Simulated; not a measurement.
# Si3N4: field gradients as cell or settings change, part 3 of 4

More tests of how the quadrupolar parameters of Si3N4 respond to changes of cell, atoms or settings. The cell is a structure deposited in the COD. Its positions were relaxed in an earlier run. Planned: ions relaxed at fixed cell; a check of ecutwfc; functional r2SCAN at the relaxed positions; z stretched by -3 %, ions relaxed.

DFT, PBE, plane-wave PAW, default files, scalar-relativistic, frozen cores, as far as a step names no other. The steps go on from the part before.

## Step 4: Functional r2SCAN at the relaxed positions

The input, input.yaml:

```yaml
crystal:
  lattice:
    - [7.595, 0.0, 0.0]
    - [-3.7975, 6.5774629417, 0.0]
    - [0.0, 0.0, 2.9023]
  atoms:
    - { symbol: Si, position: [0.767319911, 0.1735618874, 0.3256358182] }
    - { symbol: Si, position: [0.5937580236, 0.767319911, 0.8256358182] }
    - { symbol: Si, position: [0.8264381126, 0.5937580236, 0.3256358182] }
    - { symbol: Si, position: [0.232680089, 0.8264381126, 0.8256358182] }
    - { symbol: Si, position: [0.4062419764, 0.232680089, 0.3256358182] }
    - { symbol: Si, position: [0.1735618874, 0.4062419764, 0.8256358182] }
    - { symbol: "N", position: [0.0293608826, 0.3297475823, 0.325653152] }
    - { symbol: "N", position: [0.6996133003, 0.0293608826, 0.825653152] }
    - { symbol: "N", position: [0.6702524177, 0.6996133003, 0.325653152] }
    - { symbol: "N", position: [0.9706391174, 0.6702524177, 0.825653152] }
    - { symbol: "N", position: [0.3003866997, 0.9706391174, 0.325653152] }
    - { symbol: "N", position: [0.3297475823, 0.3003866997, 0.825653152] }
    - { symbol: "N", position: [0.3333333333, 0.6666666667, -0.1744669106] }
    - { symbol: "N", position: [0.6666666667, 0.3333333333, 0.3255330894] }
kpoints:
  mp_grid: { grid: [4, 4, 10] }
scf:
  occupations: { method: fermi_dirac, width: 0.02 }
hamiltonian:
  xc: r2scan
  pseudopotentials: { kind: paw, frozen_core: stored }
output:
  forces: true
  stress: true
  populations: true
  efg: { quadrupole_moments_barn: { "N": 0.02044 } }
```

Launch:

```sh
dft run input.yaml --threads 4 --pin off --max-ram 8192MiB --backend cpu --events-out ev --progress --plain --runs-dir out
```

What it wrote:

```text
Warning: RAYON_NUM_THREADS=4 ignored (pool sized by the plan → 4); use --threads N
Engine: dft, x86_64-unknown-linux-gnu
Pseudopotentials: kind: paw
Pseudopotential: Si, paw, valence charge 4, recommended cutoff 500 eV (meta_gga), Si.paw
Pseudopotential: N, paw, valence charge 5, recommended cutoff 500 eV (meta_gga), N.paw
Functional definition: r2SCAN
  parameter k0 = 0.174
  parameter k1 = 0.065
  parameter a1 = 4.9479
  exchange = r2scan_x(k0 = k0, k1 = k1, a1 = a1)
  correlation = r2scan_c
Crystal: 14 atoms, lattice volume = 144.987 Å³
Basis set: ecut = 500 eV, 3665 PW (Γ), exchange–correlation on 240×240×96 points (64 copies of the dense FFT grid, shifted against one another)
Bands: 46, of which v1, the nominal top of the filled ones, is band 32 counted from 1 (31 counted from 0)
Symmetry: 6 space group operations
Space group: P63 (ITA 173), of the structure as read, at distance tolerance 5.3e-5 Å
k-points: 24 of 160 (time reversal used)
Non-local potential: Si, projectors of the file, l = 0: 2, l = 1: 2, l = 2: 2
Non-local potential: N, projectors of the file, l = 0: 2, l = 1: 2, l = 2: 1
PAW form: soft (Blöchl's): semilocal exchange-correlation on the pseudo side does not see the compensation charge
PAW frozen core: Si, as the file was generated: the input asks for it (`frozen_core: stored`)
PAW frozen core: N, as the file was generated: the input asks for it (`frozen_core: stored`)
PAW one-centre angular grid: Si, 302 points (default); XC on 160 Gauss nodes
PAW one-centre angular grid: N, 302 points (default); XC on 160 Gauss nodes
Initial density: superposition of atomic densities (neutral atoms: chi_scale 0, normalization atom), corrected by the library's trained network
Initial wavefunctions: pseudopotential atomic-orbital guess
Functional: x = r2scan, c = r2scan; τ floored in thin density (d = 2e-4 eV/Å³)
SCF iter   1: F=—  HF=-6930.453737 eV  |F-HF|=—  |Δ(HF+E_count)|=         —  Δρ=7.49e-3  dr2=7.52e-2  dr2_τ=1.63e0  ethr=1.77e-3  ⟨swp⟩=7.2  Hψ=5739  notcnv=0  defer=14
preconditioner: auto → Resta (q_TF=auto, 2.381 Å⁻¹)  ε∞=3.6  [insulator: Δε(μ)=5.026 eV  Ē_g=15.416 eV  σ=0.020 eV  W_gap=1.00  n_scr=32 (ndim 8)  ℏωp=24.7 eV  f_vac=0.033  D(μ)=0.00/eV (n_scr^D=0)  ε∞_Penn≈3.6]
SCF iter   2: F=—  HF=-6930.867489 eV  |F-HF|=—  |Δ(HF+E_count)|=   4.14e-1  Δρ=5.45e-3  dr2=3.01e-2  dr2_τ=7.50e-4  ethr=1.18e-4  ⟨swp⟩=3.0  Hψ=2342  notcnv=0  defer=197
SCF iter   3: F=—  HF=-6930.864488 eV  |F-HF|=—  |Δ(HF+E_count)|=   3.00e-3  Δρ=9.52e-4  dr2=9.41e-4  dr2_τ=1.33e-4  ethr=4.70e-5  ⟨swp⟩=2.0  Hψ=1709  notcnv=0  defer=197
SCF iter   4: F=—  HF=-6930.864676 eV  |F-HF|=—  |Δ(HF+E_count)|=   1.88e-4  Δρ=2.06e-4  dr2=5.33e-5  dr2_τ=6.25e-6  ethr=1.47e-6  ⟨swp⟩=2.0  Hψ=1675  notcnv=0  defer=197
SCF iter   5: F=—  HF=-6930.864810 eV  |F-HF|=—  |Δ(HF+E_count)|=   1.35e-4  Δρ=7.81e-5  dr2=7.01e-6  dr2_τ=1.26e-6  ethr=8.33e-8  ⟨swp⟩=2.0  Hψ=1651  notcnv=0  defer=197
SCF iter   6: F=—  HF=-6930.864811 eV  |F-HF|=—  |Δ(HF+E_count)|=   7.59e-7  Δρ=2.80e-5  dr2=9.94e-7  dr2_τ=6.28e-8  ethr=1.10e-8  ⟨swp⟩=2.0  Hψ=1562  notcnv=0  defer=197
SCF iter   7: F=-6930.864811 eV  HF=-6930.864811 eV  |F-HF|=2.97e-9  |Δ(HF+E_count)|=   9.77e-8  Δρ=6.24e-6  dr2=6.30e-8  dr2_τ=3.86e-9  ethr=1.56e-10  ⟨swp⟩=12.0  Hψ=6443  notcnv=0
SCF 1 converged in 7 iterations: F = -6930.864811 eV  dr2 = 6.30e-8
SCF converged after 7 iterations
Free energy (F): -6930.864811 eV
Harris-Foulkes:  -6930.864811 eV  (|F-HF|=2.97e-9)
Internal energy: -6930.864811 eV  (E = F + TS)
E sigma→0 (E₀):  -6930.864811 eV
Fermi energy:    10.587832 eV
--- Per-component energies (eV) ---
  E_band       = 30.562746
  E_kinetic    = 1361.516818
  E_local      = -2149.143250  (includes V_loc(G=0)·N_el)
  E_nonlocal   = 499.587284
  E_hartree    = 723.925690
  E_xc         = -804.847268
  E_vxc        = -1003.979034  (∫ρ·V_xc dr)
  E_paw        = -4153.611356  (= ΣΔE_a)
  E_vpaw       = -179.289338  (= ΣTr[D̂ρ^β])
  E_aug_tail   = 0.000166  (compensation charges beyond the density's cutoff)
  E_vtau       = 54.022686  (kinetic-family band-sum trace: ∫τ·v_τ [+ j·A + Jᵃ·Aᵃ] dr)
  E_ewald      = -2408.292895
  E_smearing   = -0.000000  (= −TS)
  E_closure    = -0.000000  (closes the sum)
  Σ components = -6930.864811   (vs F -6930.864811, Δ=0.00e0)
--- Forces (eV/Å), atoms counted from 1 ---
  atom   1  Si     0.04199619     0.03347293     0.00067120
  atom   2  Si    -0.00799032     0.05310623     0.00067120
  atom   3  Si    -0.04998650     0.01963330     0.00067120
  atom   4  Si    -0.04199619    -0.03347293     0.00067120
  atom   5  Si     0.00799032    -0.05310623     0.00067120
  atom   6  Si     0.04998650    -0.01963330     0.00067120
  atom   7  N      0.03857225     0.02281412    -0.00134522
  atom   8  N     -0.00047148     0.04481160    -0.00134522
  atom   9  N     -0.03904373     0.02199749    -0.00134522
  atom  10  N     -0.03857225    -0.02281412    -0.00134522
  atom  11  N      0.00047148    -0.04481160    -0.00134522
  atom  12  N      0.03904373    -0.02199749    -0.00134522
  atom  13  N      0.00000000     0.00000000     0.00200006
  atom  14  N      0.00000000    -0.00000000     0.00200006
  max |Σ_I F_I| component: 4.40e-5 eV/Å
--- Stress (GPa, compression-positive) ---
        0.484614       0.000007      -0.000000
       -0.000007       0.484614       0.000000
        0.000000       0.000000       0.255699
  P = ⅓ Tr σ = 0.4083 GPa (4.083 kbar)
--- PAW observables at the nuclei: V_zz in 10²¹ V/m², potentials from the cell's mean, atoms counted from 1 ---
  atom   1  Si V_zz =    +0.912836   η = 0.2418   by run symmetry: allowed
            electrostatic potential = -1359.320990 V   contact ρ = none
  atom   2  Si V_zz =    +0.912836   η = 0.2418   by run symmetry: allowed
            electrostatic potential = -1359.320990 V   contact ρ = none
  atom   3  Si V_zz =    +0.912836   η = 0.2418   by run symmetry: allowed
            electrostatic potential = -1359.320990 V   contact ρ = none
  atom   4  Si V_zz =    +0.912836   η = 0.2418   by run symmetry: allowed
            electrostatic potential = -1359.320990 V   contact ρ = none
  atom   5  Si V_zz =    +0.912836   η = 0.2418   by run symmetry: allowed
            electrostatic potential = -1359.320990 V   contact ρ = none
  atom   6  Si V_zz =    +0.912836   η = 0.2418   by run symmetry: allowed
            electrostatic potential = -1359.320990 V   contact ρ = none
  atom   7  N  V_zz =    -5.115766   η = 0.0750   by run symmetry: allowed   C_q = -2.5284 MHz
            electrostatic potential = -516.036239 V   contact ρ = none
  atom   8  N  V_zz =    -5.115766   η = 0.0750   by run symmetry: allowed   C_q = -2.5284 MHz
            electrostatic potential = -516.036239 V   contact ρ = none
  atom   9  N  V_zz =    -5.115766   η = 0.0750   by run symmetry: allowed   C_q = -2.5284 MHz
            electrostatic potential = -516.036239 V   contact ρ = none
  atom  10  N  V_zz =    -5.115766   η = 0.0750   by run symmetry: allowed   C_q = -2.5284 MHz
            electrostatic potential = -516.036239 V   contact ρ = none
  atom  11  N  V_zz =    -5.115766   η = 0.0750   by run symmetry: allowed   C_q = -2.5284 MHz
            electrostatic potential = -516.036239 V   contact ρ = none
  atom  12  N  V_zz =    -5.115766   η = 0.0750   by run symmetry: allowed   C_q = -2.5284 MHz
            electrostatic potential = -516.036239 V   contact ρ = none
  atom  13  N  V_zz =    -5.133038   η = 0.0000   by run symmetry: allowed   C_q = -2.5369 MHz
            electrostatic potential = -516.463570 V   contact ρ = none
  atom  14  N  V_zz =    -5.133038   η = 0.0000   by run symmetry: allowed   C_q = -2.5369 MHz
            electrostatic potential = -516.463570 V   contact ρ = none
--- Band table (eV; the first three rows and the last of 24) ---
  k-point 0: bands = ["-11.0471", "-9.5601", "-9.5601", "-8.9048", "-8.7795", "-8.7795", "-7.5486", "-7.2556", "-0.2109", "-0.2109", "-0.1382", "0.5310", "0.5310", "2.0925", "2.0925", "2.9471", "3.3707", "3.9114", "3.9114", "4.0864", "4.0864", "4.6667", "4.6667", "4.7077", "5.2315", "6.5043", "6.5043", "6.7670", "6.7670", "7.5991", "7.6830", "7.8709", "13.0844", "13.3435", "13.6745", "13.6745", "14.0125", "14.0125", "14.6673", "16.3537", "16.9436", "16.9436", "17.3975", "18.5071", "18.5071", "18.7909"]
  k-point 1: bands = ["-10.9241", "-9.4505", "-9.4505", "-8.8201", "-8.6862", "-8.6862", "-7.5002", "-7.2377", "-0.1925", "-0.1923", "-0.0564", "0.5552", "0.5554", "2.1407", "2.1407", "2.8502", "2.9670", "3.5676", "3.5679", "3.6593", "3.6595", "4.5529", "4.5926", "4.5927", "4.8264", "6.4773", "6.4774", "6.7922", "6.7922", "7.1692", "7.2955", "8.0433", "13.7451", "13.8554", "14.2654", "14.2655", "14.4231", "14.4232", "14.8950", "16.4206", "16.8439", "16.8449", "17.7579", "18.2246", "18.2247", "18.3564"]
  k-point 2: bands = ["-10.5646", "-9.1367", "-9.1367", "-8.5863", "-8.4283", "-8.4283", "-7.3756", "-7.2180", "-0.2603", "-0.2599", "0.1708", "0.4952", "0.4957", "1.7594", "2.1836", "2.1838", "2.7633", "2.7639", "2.7732", "3.0068", "3.0072", "3.8780", "4.3432", "4.5650", "4.5652", "6.2770", "6.3935", "6.3935", "6.7160", "6.7749", "6.7749", "8.0735", "14.6135", "14.7802", "14.7807", "15.4341", "15.4342", "15.4654", "15.5969", "16.4280", "16.4918", "16.4926", "17.0791", "17.0802", "17.7127", "18.0844"]
  k-point 23: bands = ["-8.5128", "-8.5128", "-7.9138", "-7.9138", "-7.8761", "-7.8761", "-7.2299", "-7.2299", "-1.2848", "-1.2848", "-0.7954", "-0.7954", "-0.2122", "-0.2122", "1.3095", "1.3095", "1.9546", "1.9546", "2.9462", "2.9462", "3.4192", "3.4192", "3.6494", "3.6494", "5.2222", "5.2222", "6.1391", "6.1391", "6.5763", "6.5763", "6.9412", "6.9412", "13.6609", "13.6609", "14.4436", "14.4436", "15.0458", "15.0458", "15.3733", "15.3733", "15.5783", "15.5783", "16.4631", "16.4631", "17.9489", "17.9489"]
--- Löwdin populations: 14 sites ---
  site symbol       q [e]
     0     Si      2.4911
     1     Si      2.4911
     2     Si      2.4911
     3     Si      2.4911
     4     Si      2.4911
     5     Si      2.4911
     6      N      6.0132
     7      N      6.0132
     8      N      6.0132
     9      N      6.0132
    10      N      6.0132
    11      N      6.0132
    12      N      6.0230
    13      N      6.0230
  spilling = 0.014501 (of n_electrons = 64.000000)
```

Wall time 4.6 s (4 threads of Intel Xeon 6975P-C (Granite Rapids), shared host); peak memory 0.85 GiB.

The run ends with gap on the mesh 5.01 eV, largest force 0.054 eV/Å, pressure 0.4 GPa.

Against step 2 (V_zz in 10²¹ V/m²):

| site | atoms | V_zz, PBE, rigid cores | V_zz, r2SCAN, rigid cores | η, PBE, rigid cores | η, r2SCAN, rigid cores |
| --- | --- | --- | --- | --- | --- |
| Si | 1, 2, 3, … | 0.91 | 0.91 | 0.27 | 0.24 |
| N7 | 7, 8, 9, … | -5.10 | -5.12 | 0.07 | 0.07 |
| N13 | 13, 14 | -5.03 | -5.13 | 0.00 | 0.00 |

The sizes of the gradients above 0.15 moved by 0.3 % in the median, 2.0 % at the site that moves most (small gradients counted from 0.15; N13, -5.034 to -5.133). The cutoff follows the datasets, from 420 to 500 eV. With rigid cores the core electrons don't respond to the crystal's field.

[end of part 3 of 4]
